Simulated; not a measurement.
**LiPd: stress in a strained cell**

Aim: deform LiPd (equal xx and yy strain of +2 %) and compute stress, forces and field gradients with LAPW, PAW and all-electron datasets made for the crystal.

Computed with an electronic-structure code (DFT PBEsol, scalar-relativistic, unless a step's input says otherwise).

## Step 1: The system as given

Symmetry: P-6m2, No. 187, hexagonal system. The conventional cell has a = 2.767 Å, b = 2.767 Å, c = 4.149 Å, α = 90.00°, β = 90.00°, γ = 120.00°. Li (site symmetry -6m2) is surrounded by 6 Pd at 2.62 Å and 6 Li at 2.77 Å. Pd (site symmetry -6m2) is surrounded by 6 Li at 2.62 Å and 6 Pd at 2.77 Å.

Coordinates:

```xyz
2
Lattice="2.7670 0.0000 0.0000 -1.3835 2.3963 0.0000 0.0000 0.0000 4.1490" Properties=species:S:1:pos:R:3 pbc="T T T"
Li    1.3835    0.7988    0.0000
Pd    0.0000    0.0000    2.0745
```

Atoms are numbered in the order of the input: Li1, Pd2.

## Step 2: After the deformation

Space group P-6m2 before, P-6m2 after.

## Step 3: LAPW, all electrons

File input.yaml:

```yaml
crystal:
  lattice:
    - [2.8223389875, 0.0, 0.0]
    - [-1.4111694938, 2.4442172614, 0.0]
    - [0.0, 0.0, 4.149]
  atoms:
    - { symbol: Li, position: [0.6666666667, 0.3333333333, 0.0] }
    - { symbol: Pd, position: [0.0, 0.0, 0.5] }
kpoints:
  mp_grid: { grid: [14, 14, 8] }
  band_path:
    path:
      - [0.0, 0.0, 0.0]
      - [0.5, 0.0, 0.0]
      - [0.3333333333, 0.3333333333, 0.0]
      - [0.0, 0.0, 0.0]
      - [0.0, 0.0, 0.5]
      - [0.5, 0.0, 0.5]
      - [0.3333333333, 0.3333333333, 0.5]
      - [0.0, 0.0, 0.5]
      - [0.5, 0.0, 0.5]
    npoints: 5
scf:
  occupations: { method: fermi_dirac, width: 0.05 }
hamiltonian:
  xc: pbesol
  pseudopotentials: { kind: all_electron, lapw: { basis_error: 0.00025 } }
output:
  forces: true
  stress: true
  eigenvalues: true
```

On the command line:

```sh
> dft run input.yaml --threads 1 --pin off --max-ram 3072MiB --backend cpu --events-out ev --progress --plain --runs-dir out
```

Output (excerpt; [...] marks lines left out):

```text
LAPW: plane waves up to 8.717 Å⁻¹, error target 2.5e-4 eV per atom; small_component_spin mean_spin; Li in spheres of 1.227 Å, 3 of its electrons in bands, Dirac shells []; Pd in spheres of 1.411 Å, 28 of its electrons in bands, Dirac shells []
[...]
Pseudopotentials: kind: all_electron
Pseudopotential: Li, LAPW, valence charge 3, Koelling and Harmon's equation, gaussian nucleus
Pseudopotential: Pd, LAPW, valence charge 28, Koelling and Harmon's equation, gaussian nucleus
Functional definition: PBEsol
[...]
Crystal: 2 atoms, lattice volume = 28.622 Å³
Basis set: ecut = 289.49374651444396 eV, 299 PW (Γ), exchange–correlation at level 2
Bands: 20, of which v1, the nominal top of the filled ones, is band 16 counted from 1 (15 counted from 0)
Symmetry: 12 space group operations
Space group: P-6m2 (ITA 187), of the structure as read, at distance tolerance 3.1e-5 Å
k-points: 120 of 1568 (time reversal used)
[...]
SCF iter   1: F=—  HF=-137447.075642 eV  |F-HF|=—  |Δ(HF+E_count)|=         —  Δρ=8.55e-2  dr2=4.83e0  ethr=1.56e-2  ⟨swp⟩=2.0  Hψ=15251  notcnv=0
[...]
the basis was enlarged: its passes take 916.8 KiB over the memory plan, 1 of 1 planned eigensolver slots
[...]
SCF iter   9: F=-137444.268570 eV  HF=-137444.268570 eV  |F-HF|=1.69e-8  |Δ(HF+E_count)|=   3.71e-7  Δρ=3.92e-6  dr2=1.39e-8  ethr=3.34e-9  ⟨swp⟩=2.0  Hψ=6579  notcnv=0
[...]
NSCF: frozen V_eff on 41 k-points
SCF converged after 9 iterations
Free energy (F): -137444.268570 eV
[...]
E sigma→0 (E₀):  -137444.266876 eV
Entropy (-TS):   -0.003389 eV (-1.694 meV/atom)
Fermi energy:    11.833354 eV
[...]
--- Forces (eV/Å), atoms counted from 1 ---
  atom   1  Li    -0.00000000     0.00000000     0.00000000
  atom   2  Pd    -0.00000000     0.00000000     0.00000000
[...]
--- Stress (GPa, compression-positive) ---
       -6.819751      -0.000000       0.000000
       -0.000000      -6.819751       0.000000
        0.000000       0.000000      -2.012398
  P = ⅓ Tr σ = -5.2173 GPa (-52.173 kbar)
--- Band table (eV; the first three rows and the last of 120) ---
  k-point 0: bands = ["-312.4137", "-312.3904", "-312.3904", "-312.3841", "-312.3841", "-72.0161", "-37.7617", "-37.6497", "-37.6497", "-33.0591", "6.1321", "8.1977", "9.4508", "9.4508", "10.8172", "10.8172", "13.2967", "19.5047", "27.7784", "27.7784"]
[...]
```

Wall time 19 s (1 thread of Intel Xeon 6975P-C (Granite Rapids), shared host); peak memory 0.47 GiB.

In short: pressure -5.22 GPa; no gap.

## Step 4: PAW with frozen cores

File input.yaml:

```yaml
crystal:
  lattice:
    - [2.8223389875, 0.0, 0.0]
    - [-1.4111694938, 2.4442172614, 0.0]
    - [0.0, 0.0, 4.149]
  atoms:
    - { symbol: Li, position: [0.6666666667, 0.3333333333, 0.0] }
    - { symbol: Pd, position: [0.0, 0.0, 0.5] }
kpoints:
  mp_grid: { grid: [14, 14, 8] }
scf:
  occupations: { method: fermi_dirac, width: 0.05 }
hamiltonian:
  xc: pbesol
  pseudopotentials: { kind: paw }
output:
  forces: true
  stress: true
  eigenvalues: true
  efg: { contact_densities: true }
```

On the command line:

```sh
> dft run input.yaml --threads 1 --pin off --max-ram 3072MiB --backend cpu --events-out ev --progress --plain --runs-dir out
```

Output (excerpt; [...] marks lines left out):

```text
Pd: output.efg is read without spin–orbit coupling, which moves field gradients at and beside such atoms by some per cent and up to a factor of two; PAW files take it under magnetization.noncollinear and magnetization.spin_orbit
[...]
Pseudopotentials: kind: paw
Pseudopotential: Li, paw, valence charge 3, recommended cutoff 420 eV (normal)
Pseudopotential: Pd, paw, valence charge 18, recommended cutoff 420 eV (normal)
[... 1 set-up line as earlier in the session ...]
[...]
Crystal: 2 atoms, lattice volume = 28.622 Å³
Basis set: ecut = 420 eV, 577 PW (Γ), exchange–correlation on 40×40×60 points (8 copies of the dense FFT grid, shifted against one another)
Bands: 15, of which v1, the nominal top of the filled ones, is band 11 counted from 1 (10 counted from 0)
[... 2 set-up lines as earlier in the session ...]
[...]
--- Forces (eV/Å), atoms counted from 1 ---
  atom   1  Li     0.00000000     0.00000000     0.00000000
  atom   2  Pd     0.00000000     0.00000000     0.00000000
[...]
--- Stress (GPa, compression-positive) ---
       -6.777899      -0.000000       0.000000
        0.000000      -6.777899       0.000000
        0.000000       0.000000      -1.990602
  P = ⅓ Tr σ = -5.1821 GPa (-51.821 kbar)
--- PAW observables at the nuclei: V_zz in 10²¹ V/m², potentials from the cell's mean, atoms counted from 1 ---
  atom   1  Li V_zz =    -0.197159   η = 0.0000   by run symmetry: allowed
            electrostatic potential = -172.969299 V   contact ρ = 93.273891 e/Å³
  atom   2  Pd V_zz =    +8.880014   η = 0.0000   by run symmetry: allowed
            electrostatic potential = -7246.074978 V   contact ρ = 864357.747252 e/Å³
--- Band table (eV; the first three rows and the last of 120) ---
  k-point 0: bands = ["-72.8166", "-38.5584", "-38.4460", "-38.4460", "-33.8316", "5.3434", "7.4102", "8.6625", "8.6625", "10.0279", "10.0279", "12.5070", "18.7134", "26.9863", "26.9863"]
[...]
```

It took 2.8 s on 1 thread of Intel Xeon 6975P-C (Granite Rapids), shared host; peak memory 0.4 GiB.

Result: pressure -5.18 GPa; no gap; Vzz Li1 -0.20 (η = 0.00), Pd2 8.88 (η = 0.00) (10²¹ V/m²).

## Step 5: All-electron PAW on datasets made for the crystal

Changes to input.yaml since step 4:

```diff
@@ -14,3 +14,3 @@
   xc: pbesol
-  pseudopotentials: { kind: paw }
+  pseudopotentials: { kind: all_electron, datasets: crystal }
 output:
```

On the command line:

```sh
> dft run input.yaml --threads 1 --pin off --max-ram 3072MiB --backend cpu --events-out ev --progress --plain --runs-dir out
```

Output (excerpt; [...] marks lines left out):

```text
[...]
Pd: output.efg is read without spin–orbit coupling, which moves field gradients at and beside such atoms by some per cent and up to a factor of two; PAW files take it under magnetization.noncollinear and magnetization.spin_orbit
[...]
[... 1 set-up line as earlier in the session ...]
Pseudopotential: Li, paw, valence charge 3, recommended cutoff 260 eV (normal), Koelling and Harmon's equation, gaussian nucleus
Pseudopotential: Pd, paw, valence charge 18, recommended cutoff 260 eV (normal), Koelling and Harmon's equation, gaussian nucleus
[... 1 set-up line as earlier in the session ...]
[...]
Crystal: 2 atoms, lattice volume = 28.622 Å³
Basis set: ecut = 260 eV, 287 PW (Γ), exchange–correlation on 30×30×48 points (8 copies of the dense FFT grid, shifted against one another)
Bands: 15, of which v1, the nominal top of the filled ones, is band 11 counted from 1 (10 counted from 0)
[... 1 set-up line as earlier in the session ...]
[...]
--- Forces (eV/Å), atoms counted from 1 ---
  atom   1  Li     0.00000000    -0.00000000     0.00000000
  atom   2  Pd    -0.00000000    -0.00000000     0.00000000
[...]
--- Stress (GPa, compression-positive) ---
       -6.817796      -0.000000       0.000000
       -0.000000      -6.817796       0.000000
        0.000000       0.000000      -2.013143
  P = ⅓ Tr σ = -5.2162 GPa (-52.162 kbar)
--- PAW observables at the nuclei: V_zz in 10²¹ V/m², potentials from the cell's mean, atoms counted from 1 ---
  atom   1  Li V_zz =    -0.179649   η = 0.0000   by run symmetry: allowed
            electrostatic potential = -172.746118 V   contact ρ = 93.280301 e/Å³
  atom   2  Pd V_zz =    +8.579955   η = 0.0000   by run symmetry: allowed
            electrostatic potential = -7244.274968 V   contact ρ = 864359.709434 e/Å³
--- Band table (eV; the first three rows and the last of 120) ---
  k-point 0: bands = ["-72.0161", "-37.7616", "-37.6498", "-37.6498", "-33.0590", "6.1320", "8.1977", "9.4507", "9.4507", "10.8171", "10.8171", "13.2967", "19.5047"]
[...]
```

Run time: 9.8 s. Hardware: 1 thread of Intel Xeon 6975P-C (Granite Rapids), shared host; peak memory 0.62 GiB.

In short: pressure -5.22 GPa; no gap; Vzz Li1 -0.18 (η = 0.00), Pd2 8.58 (η = 0.00) (10²¹ V/m²).

## Step 6: Side by side

Stress (GPa, compression positive):

| method | xx | yy | zz | yz | xz | xy |
| --- | --- | --- | --- | --- | --- | --- |
| LAPW | -6.82 | -6.82 | -2.01 | 0.00 | 0.00 | 0.00 |
| PAW | -6.78 | -6.78 | -1.99 | 0.00 | 0.00 | 0.00 |
| crystal datasets | -6.82 | -6.82 | -2.01 | 0.00 | 0.00 | 0.00 |

| method | pressure (GPa) | Vzz Li1 (10²¹ V/m²) | Vzz Pd2 (10²¹ V/m²) | SCF cycles, all passes |
| --- | --- | --- | --- | --- |
| LAPW | -5.22 | – | – | 9 |
| PAW | -5.18 | -0.20 | 8.88 | 6 |
| crystal datasets | -5.22 | -0.18 | 8.58 | 10 |

## Step 7: What came out

```
                                 quantity                                              value
                                 pressure  LAPW -5.22, PAW -5.18, crystal datasets -5.22 GPa
largest shear or deviatoric stress (LAPW)                                           3.20 GPa
```

In words: The largest part of the stress beyond the pressure is 3.20 GPa in size, in the zz component; the atoms are carried along and not relaxed. No run of the undeformed cell stands beside it, so the pressure holds what the given cell had before the change. PAW: stress within 0.04 GPa of LAPW. Crystal datasets: stress within 0.01 GPa of LAPW.
